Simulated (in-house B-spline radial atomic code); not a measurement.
# Re⁴⁺: excited configurations

Aim: the energies of several excited configurations of Re⁴⁺ above a reference configuration, each from its own self-consistent run.

Program: in-house B-spline radial atomic code version 1. Level of theory: Dirac-Hartree-Fock, average of configuration, Fermi nucleus, basis-set limit. These are calculated values, not measurements, unless marked.

## 1. The system

- element: rhenium (Z = 75)
- charge: +4
- electrons: 71
- configuration: [Xe] 4f14 5d3
- Hamiltonian: Dirac-Coulomb
- nucleus: Fermi, rms radius 5.370 fm

Outer shells as boxes (Hund's rule):

[Xe] 4f14 5d3
```
[Xe] core
4f [↑↓][↑↓][↑↓][↑↓][↑↓][↑↓][↑↓]
5d [↑ ][↑ ][↑ ][  ][  ]
```

The boxes draw the filling by Hund's rule, which heavy ions in jj coupling don't follow; these runs average over all states of the configuration.

Settings, as recorded:

```ini
Z = 75
electrons = 71.0
configuration = [Xe] 4f14 5d3
hamiltonian = dirac
method = hf
spin_polarised = False
nucleus = fermi
rms_radius = 5.3698
mass_number = 187
atomic_mass = 186.955752217
speed_of_light = 137.035999084
```

The reference is known from an earlier run: -16704.442288 hartree in all. Up to eight levels, counted from the top:

```csv
orbital,occupation,energy (eV),<r> (bohr)
4d5/2,6,-330.30,0.5048
5s1/2,2,-145.08,1.043
5p1/2,2,-109.32,1.131
4f5/2,6,-106.81,0.5669
4f7/2,8,-104.12,0.5750
5p3/2,4,-97.422,1.217
5d3/2,1.2,-52.701,1.574
5d5/2,1.8,-51.603,1.611
```

## 2. [Xe] 4f14 5d2 9f1

Changes to the settings of step 1:

```diff
@@ -2,3 +2,3 @@
 electrons = 71.0
-configuration = [Xe] 4f14 5d3
+configuration = [Xe] 4f14 5d2 9f1
 hamiltonian = dirac
```

The program writes no log. Results of the run, from its result record (rounded, main fields):

```text
status: converged
iterations: 10
energy [hartree]: {"total": -16702.7523582, "kinetic": 18874.5014006, "nuclear": -41634.5316544, "coulomb": 6380.79742213, "exact_exchange": -323.519526511}
breit [hartree]: {"gaunt": 20.16266, "retardation": -2.136174, "frequency_dependence": -0.3574699}
qed [hartree]: {"self_energy": 14.75012, "uehling": -2.810796, "wichmann_kroll": 0.1138782}
recoil [hartree]: 0.03014019
total_with_corrections [hartree]: -16673.0000067
orbitals [hartree, bohr; first row names the columns]:
  - ["name", "occ", "eps", "<r>"]
  - ["1s1/2", 2.0, -2653.2176, 0.018037]
  - ["2s1/2", 2.0, -466.89723, 0.075539]
  - ["2p1/2", 2.0, -445.86937, 0.062542]
  - ["2p3/2", 4.0, -392.85701, 0.070575]
  - ["3s1/2", 2.0, -112.07443, 0.19647]
  - ["3p1/2", 2.0, -102.73455, 0.18684]
  - ["3p3/2", 4.0, -91.047326, 0.20158]
  - ["3d3/2", 4.0, -75.576692, 0.17659]
  - ["3d5/2", 6.0, -73.065195, 0.18113]
  - ["4s1/2", 2.0, -26.328096, 0.4407]
  - ["4p1/2", 2.0, -22.392736, 0.44592]
  - ["4p3/2", 4.0, -19.637776, 0.47744]
  - ["4d3/2", 4.0, -13.167329, 0.49362]
  - ["4d5/2", 6.0, -12.649888, 0.50475]
  - ["5s1/2", 2.0, -5.8198205, 1.0364]
  - ["5p1/2", 2.0, -4.4877445, 1.1196]
  - ["5p3/2", 4.0, -4.0410678, 1.2022]
  - ["4f5/2", 6.0, -4.4366189, 0.56542]
  - ["4f7/2", 8.0, -4.3379264, 0.57344]
  - ["5d3/2", 0.8, -2.3806493, 1.5155]
  - ["5d5/2", 1.2, -2.3365437, 1.5486]
  - ["9f5/2", 0.42857, -0.20052871, 17.483]
  - ["9f7/2", 0.57143, -0.20038203, 17.499]
sum_r [bohr^k]: {"-1": 555.1592, "1": 50.31059, "2": 373.2163}
energy_minus_base [hartree]: 1.68992953
energy_minus_base_with_corrections [hartree]: 1.69024544
```

It took 1.7 s on 1 thread, shared host.

energy_minus_base is the energy less that of the reference run.

## 3. [Kr] 4d9 4f14 5s2 5p6 5d3 7f1

Changes to the settings of step 2:

```diff
@@ -2,3 +2,3 @@
 electrons = 71.0
-configuration = [Xe] 4f14 5d2 9f1
+configuration = [Kr] 4d9 4f14 5s2 5p6 5d3 7f1
 hamiltonian = dirac
```

Results of the run:

```text
status: converged
iterations: 10
energy [hartree]: {"total": -16692.8022522, "kinetic": 18864.8482039, "nuclear": -41585.5763426, "coulomb": 6348.77795255, "exact_exchange": -320.852066119}
breit [hartree]: {"gaunt": 20.14981, "retardation": -2.13428, "frequency_dependence": -0.3576605}
qed [hartree]: {"self_energy": 14.75213, "uehling": -2.811142, "wichmann_kroll": 0.1138922}
recoil [hartree]: 0.03016355
total_with_corrections [hartree]: -16663.0593435
orbitals [hartree, bohr; first row names the columns]:
  - ["name", "occ", "eps", "<r>"]
  - ["1s1/2", 2.0, -2653.887, 0.018037]
  - ["2s1/2", 2.0, -467.55008, 0.075534]
  - ["2p1/2", 2.0, -446.52909, 0.062537]
  - ["2p3/2", 4.0, -393.51137, 0.070568]
  - ["3s1/2", 2.0, -112.62697, 0.19642]
  - ["3p1/2", 2.0, -103.29327, 0.18678]
  - ["3p3/2", 4.0, -91.598836, 0.20151]
  - ["3d3/2", 4.0, -76.138122, 0.17671]
  - ["3d5/2", 6.0, -73.624453, 0.18126]
  - ["4s1/2", 2.0, -26.742422, 0.43958]
  - ["4p1/2", 2.0, -22.783128, 0.44454]
  - ["4p3/2", 4.0, -20.010454, 0.4757]
  - ["4d3/2", 3.6, -13.593894, 0.4901]
  - ["4d5/2", 5.4, -13.072336, 0.5009]
  - ["4f5/2", 6.0, -4.8017315, 0.55235]
  - ["4f7/2", 8.0, -4.7003659, 0.55955]
  - ["5s1/2", 2.0, -5.9762682, 1.0216]
  - ["5p1/2", 2.0, -4.6227781, 1.1002]
  - ["5p3/2", 4.0, -4.1532627, 1.1801]
  - ["5d3/2", 1.2, -2.4146489, 1.472]
  - ["5d5/2", 1.8, -2.3649588, 1.5049]
  - ["7f5/2", 0.42857, -0.36325484, 9.0865]
  - ["7f7/2", 0.57143, -0.36297635, 9.0984]
sum_r [bohr^k]: {"-1": 554.5065, "1": 42.4245, "2": 123.5331}
energy_minus_base [hartree]: 11.6400355
energy_minus_base_with_corrections [hartree]: 11.6309086
```

Wall time 1.6 s (1 thread, shared host).

## 4. [Kr] 4d9 4f14 5s2 5p6 5d3 8s1

Changes to the settings of step 3:

```diff
@@ -2,3 +2,3 @@
 electrons = 71.0
-configuration = [Kr] 4d9 4f14 5s2 5p6 5d3 7f1
+configuration = [Kr] 4d9 4f14 5s2 5p6 5d3 8s1
 hamiltonian = dirac
```

Results of the run:

```text
status: converged
iterations: 10
energy [hartree]: {"total": -16692.976477, "kinetic": 18865.0774431, "nuclear": -41587.9146493, "coulomb": 6350.71325453, "exact_exchange": -320.852525288}
breit [hartree]: {"gaunt": 20.15008, "retardation": -2.134309, "frequency_dependence": -0.3576558}
qed [hartree]: {"self_energy": 14.7524, "uehling": -2.811192, "wichmann_kroll": 0.1138942}
recoil [hartree]: 0.03016392
total_with_corrections [hartree]: -16663.233093
orbitals [hartree, bohr; first row names the columns]:
  - ["name", "occ", "eps", "<r>"]
  - ["1s1/2", 2.0, -2653.8573, 0.018037]
  - ["2s1/2", 2.0, -467.52172, 0.075534]
  - ["2p1/2", 2.0, -446.50037, 0.062537]
  - ["2p3/2", 4.0, -393.48276, 0.070568]
  - ["3s1/2", 2.0, -112.59965, 0.19642]
  - ["3p1/2", 2.0, -103.26564, 0.18678]
  - ["3p3/2", 4.0, -91.571252, 0.20151]
  - ["3d3/2", 4.0, -76.110354, 0.17671]
  - ["3d5/2", 6.0, -73.596703, 0.18126]
  - ["4s1/2", 2.0, -26.715265, 0.43957]
  - ["4p1/2", 2.0, -22.75554, 0.44454]
  - ["4p3/2", 4.0, -19.982844, 0.47571]
  - ["4d3/2", 3.6, -13.566168, 0.49011]
  - ["4d5/2", 5.4, -13.04461, 0.5009]
  - ["4f5/2", 6.0, -4.7739625, 0.55239]
  - ["4f7/2", 8.0, -4.6725931, 0.55959]
  - ["5s1/2", 2.0, -5.9505419, 1.0215]
  - ["5p1/2", 2.0, -4.5962193, 1.1002]
  - ["5p3/2", 4.0, -4.1268, 1.1802]
  - ["5d3/2", 1.2, -2.3877847, 1.472]
  - ["5d5/2", 1.8, -2.3381189, 1.5048]
  - ["8s1/2", 1.0, -0.53732768, 7.0476]
sum_r [bohr^k]: {"-1": 554.5376, "1": 40.37952, "2": 84.62997}
energy_minus_base [hartree]: 11.4658107
energy_minus_base_with_corrections [hartree]: 11.4571591
```

It took 1.7 s on 1 thread, shared host.

Radial density 4πr²n(r) and radial functions P(r) = rR(r):

```csv
r (bohr),4πr²n,4d5/2,5d5/2,8s1/2
0.00238,28.99,0.0001,0.0000,0.0212
0.00387,52.34,0.0006,0.0002,0.0278
0.00630,82.37,0.0024,0.0008,0.0328
0.0103,104.9,0.0092,0.0030,0.0311
0.0167,101.9,0.0328,0.0107,0.0153
0.0271,95.92,0.1065,0.0348,-0.0182
0.0441,128.3,0.2996,0.0977,-0.0502
0.0718,125.4,0.6563,0.2125,-0.0275
0.117,111.5,0.9213,0.2901,0.0567
0.190,112.5,0.3613,0.0850,0.0424
0.309,67.07,-1.0513,-0.3625,-0.0989
0.503,66.23,-1.5276,-0.2851,0.0037
0.818,22.84,-0.6687,0.4985,0.1634
1.33,9.917,-0.0906,0.9225,-0.1167
2.17,1.224,-0.0028,0.5213,-0.1699
3.52,0.1297,0.0000,0.0889,0.3263
5.73,0.06315,0.0000,0.0023,-0.2513
9.32,0.1142,0.0000,0.0000,-0.3379
15.2,0.0002015,0.0000,0.0000,-0.0142
24.7,3.781e-11,0.0000,0.0000,0.0000
```

Clear maxima of the radial density (full grid of the record): 0.013, 0.056, 0.15, 0.39, 7.3 bohr.

X-ray form factor of the spherical density:

```csv
sinθ/λ (1/Å),f (electrons)
0,71.000
0.1,67.900
0.2,62.632
0.3,56.097
0.4,49.722
0.6,39.478
0.8,31.941
1,26.197
1.4,18.906
1.8,15.268
2.5,11.278
4,5.924
6,3.972
```

## 5. [Xe] 4f13 5d3 9d1

Changes to the settings of step 4:

```diff
@@ -2,3 +2,3 @@
 electrons = 71.0
-configuration = [Kr] 4d9 4f14 5s2 5p6 5d3 8s1
+configuration = [Xe] 4f13 5d3 9d1
 hamiltonian = dirac
```

Results of the run:

```text
status: converged
iterations: 10
energy [hartree]: {"total": -16701.1393975, "kinetic": 18873.5673158, "nuclear": -41604.6746891, "coulomb": 6351.8019855, "exact_exchange": -321.83400979}
breit [hartree]: {"gaunt": 20.17043, "retardation": -2.137556, "frequency_dependence": -0.3576411}
qed [hartree]: {"self_energy": 14.7516, "uehling": -2.810982, "wichmann_kroll": 0.1138858}
recoil [hartree]: 0.03015361
total_with_corrections [hartree]: -16671.3795068
orbitals [hartree, bohr; first row names the columns]:
  - ["name", "occ", "eps", "<r>"]
  - ["1s1/2", 2.0, -2653.6255, 0.018037]
  - ["2s1/2", 2.0, -467.34434, 0.075542]
  - ["2p1/2", 2.0, -446.30779, 0.062545]
  - ["2p3/2", 4.0, -393.30132, 0.070579]
  - ["3s1/2", 2.0, -112.57987, 0.19648]
  - ["3p1/2", 2.0, -103.23553, 0.18685]
  - ["3p3/2", 4.0, -91.551037, 0.20158]
  - ["3d3/2", 4.0, -76.070821, 0.17659]
  - ["3d5/2", 6.0, -73.561239, 0.18112]
  - ["4s1/2", 2.0, -26.777922, 0.43974]
  - ["4p1/2", 2.0, -22.83416, 0.44471]
  - ["4p3/2", 4.0, -20.062086, 0.47585]
  - ["4d3/2", 4.0, -13.568817, 0.49089]
  - ["4d5/2", 6.0, -13.046609, 0.50177]
  - ["5s1/2", 2.0, -6.0137241, 1.0226]
  - ["5p1/2", 2.0, -4.6618918, 1.1013]
  - ["5p3/2", 4.0, -4.1940876, 1.1812]
  - ["4f5/2", 5.5714, -4.8431949, 0.55293]
  - ["4f7/2", 7.4286, -4.7423522, 0.56016]
  - ["5d3/2", 1.2, -2.4587383, 1.4714]
  - ["5d5/2", 1.8, -2.4091867, 1.504]
  - ["9d3/2", 0.4, -0.27164127, 13.298]
  - ["9d5/2", 0.6, -0.27002107, 13.381]
sum_r [bohr^k]: {"-1": 554.7611, "1": 46.64259, "2": 228.482}
energy_minus_base [hartree]: 3.30289018
energy_minus_base_with_corrections [hartree]: 3.31074531
```

Run time: 1.7 s. Hardware: 1 thread, shared host.

## 6. [Kr] 4d9 4f14 5s2 5p6 5d3 7p1

Changes to the settings of step 5:

```diff
@@ -2,3 +2,3 @@
 electrons = 71.0
-configuration = [Xe] 4f13 5d3 9d1
+configuration = [Kr] 4d9 4f14 5s2 5p6 5d3 7p1
 hamiltonian = dirac
```

Results of the run:

```text
status: converged
iterations: 9
energy [hartree]: {"total": -16693.1696588, "kinetic": 18865.2522672, "nuclear": -41592.5419223, "coulomb": 6354.98010503, "exact_exchange": -320.860108724}
breit [hartree]: {"gaunt": 20.15037, "retardation": -2.134368, "frequency_dependence": -0.3576796}
qed [hartree]: {"self_energy": 14.75217, "uehling": -2.811143, "wichmann_kroll": 0.1138923}
recoil [hartree]: 0.03016431
total_with_corrections [hartree]: -16663.4262587
orbitals [hartree, bohr; first row names the columns]:
  - ["name", "occ", "eps", "<r>"]
  - ["1s1/2", 2.0, -2653.7946, 0.018037]
  - ["2s1/2", 2.0, -467.45962, 0.075534]
  - ["2p1/2", 2.0, -446.43837, 0.062537]
  - ["2p3/2", 4.0, -393.42084, 0.070568]
  - ["3s1/2", 2.0, -112.5381, 0.19642]
  - ["3p1/2", 2.0, -103.20439, 0.18678]
  - ["3p3/2", 4.0, -91.510027, 0.20151]
  - ["3d3/2", 4.0, -76.048957, 0.17671]
  - ["3d5/2", 6.0, -73.535318, 0.18126]
  - ["4s1/2", 2.0, -26.653967, 0.43958]
  - ["4p1/2", 2.0, -22.694738, 0.44453]
  - ["4p3/2", 4.0, -19.922059, 0.4757]
  - ["4d3/2", 3.6, -13.505206, 0.49012]
  - ["4d5/2", 5.4, -12.983648, 0.50091]
  - ["4f5/2", 6.0, -4.7131035, 0.55244]
  - ["4f7/2", 8.0, -4.6117345, 0.55965]
  - ["5s1/2", 2.0, -5.8906411, 1.0217]
  - ["5p1/2", 2.0, -4.5373832, 1.1003]
  - ["5p3/2", 4.0, -4.0681534, 1.1803]
  - ["5d3/2", 1.2, -2.3298788, 1.4741]
  - ["5d5/2", 1.8, -2.2803055, 1.5071]
  - ["7p1/2", 0.33333, -0.74912524, 4.9183]
  - ["7p3/2", 0.66667, -0.72136309, 5.1123]
sum_r [bohr^k]: {"-1": 554.5993, "1": 38.38804, "2": 57.79465}
energy_minus_base [hartree]: 11.2726289
energy_minus_base_with_corrections [hartree]: 11.2639934
```

Run time: 1.4 s. Hardware: 1 thread, shared host.

## 7. Configuration [Kr] 4d10 4f14 5s2 5p5 5d3 9g1

Changes to the settings of step 6:

```diff
@@ -2,3 +2,3 @@
 electrons = 71.0
-configuration = [Kr] 4d9 4f14 5s2 5p6 5d3 7p1
+configuration = [Kr] 4d10 4f14 5s2 5p5 5d3 9g1
 hamiltonian = dirac
```

Results of the run:

```text
status: converged
iterations: 10
energy [hartree]: {"total": -16700.9233125, "kinetic": 18872.1885864, "nuclear": -41621.27497, "coulomb": 6370.87163717, "exact_exchange": -322.708566}
breit [hartree]: {"gaunt": 20.1564, "retardation": -2.135239, "frequency_dependence": -0.3571872}
qed [hartree]: {"self_energy": 14.74962, "uehling": -2.810795, "wichmann_kroll": 0.1138776}
recoil [hartree]: 0.03013866
total_with_corrections [hartree]: -16671.1764913
orbitals [hartree, bohr; first row names the columns]:
  - ["name", "occ", "eps", "<r>"]
  - ["1s1/2", 2.0, -2653.387, 0.018037]
  - ["2s1/2", 2.0, -467.04391, 0.075538]
  - ["2p1/2", 2.0, -446.01827, 0.062542]
  - ["2p3/2", 4.0, -393.0041, 0.070574]
  - ["3s1/2", 2.0, -112.21214, 0.19647]
  - ["3p1/2", 2.0, -102.87106, 0.18685]
  - ["3p3/2", 4.0, -91.184004, 0.20159]
  - ["3d3/2", 4.0, -75.716764, 0.17658]
  - ["3d5/2", 6.0, -73.205203, 0.18112]
  - ["4s1/2", 2.0, -26.463737, 0.44071]
  - ["4p1/2", 2.0, -22.52675, 0.44625]
  - ["4p3/2", 4.0, -19.771983, 0.47785]
  - ["4d3/2", 4.0, -13.307427, 0.49328]
  - ["4d5/2", 6.0, -12.790177, 0.5044]
  - ["4f5/2", 6.0, -4.5725329, 0.56387]
  - ["4f7/2", 8.0, -4.4740351, 0.57176]
  - ["5s1/2", 2.0, -5.8715789, 1.0325]
  - ["5p1/2", 1.6667, -4.593163, 1.1143]
  - ["5p3/2", 3.3333, -4.1453195, 1.1952]
  - ["5d3/2", 1.2, -2.4304152, 1.5019]
  - ["5d5/2", 1.8, -2.3832231, 1.5346]
  - ["9g7/2", 0.44444, -0.15516655, 22.136]
  - ["9g9/2", 0.55556, -0.15518587, 22.133]
sum_r [bohr^k]: {"-1": 554.9824, "1": 55.20736, "2": 582.0659}
energy_minus_base [hartree]: 3.51897524
energy_minus_base_with_corrections [hartree]: 3.51376084
```

Wall time 4.1 s (1 thread, shared host).

## 8. Energies above the reference

| net move | configuration | energy above the reference (eV) | with Breit, QED, recoil (eV) | largest <r> (bohr) |
| --- | --- | --- | --- | --- |
| 5d → 9f | [Xe] 4f14 5d2 9f1 | 45.985 | 45.994 | 17.5 |
| 4f → 9d | [Xe] 4f13 5d3 9d1 | 89.876 | 90.090 | 13.4 |
| 5p → 9g | [Kr] 4d10 4f14 5s2 5p5 5d3 9g1 | 95.756 | 95.614 | 22.1 |
| 4d → 7p | [Kr] 4d9 4f14 5s2 5p6 5d3 7p1 | 306.74 | 306.51 | 5.11 |
| 4d → 8s | [Kr] 4d9 4f14 5s2 5p6 5d3 8s1 | 312.00 | 311.77 | 7.05 |
| 4d → 7f | [Kr] 4d9 4f14 5s2 5p6 5d3 7f1 | 316.74 | 316.49 | 9.10 |

Quantum defects of the promoted electron, δ = n − ζ/√(−2ε) with ζ = 5 and ε its orbital energy in hartree:

| promotion | δ |
| --- | --- |
| 5d → 9f | 1.103 |
| 4f → 9d | 2.204 |
| 5p → 9g | 0.025 |
| 4d → 7p | 2.864 |
| 4d → 8s | 3.177 |
| 4d → 7f | 1.133 |

**Reading.** The energies run from 45.985 eV (5d → 9f) to 316.74 eV (4d → 7f). Koopmans' estimate of the ionisation threshold is 51.603 eV; 5 configurations exceed it by over 2 % and could autoionise. Of those tabulated, the defect is largest for 8s (3.18) and least for 9g (0.02): low angular momentum penetrates the core, high angular momentum stays outside it. Two partly filled shells share a symmetry and can mix in the average, which may lower the energy, for: 4f → 9d; 4d → 7p; 4d → 8s; 4d → 7f. These are averages over configurations, without correlation, not spectroscopic levels.
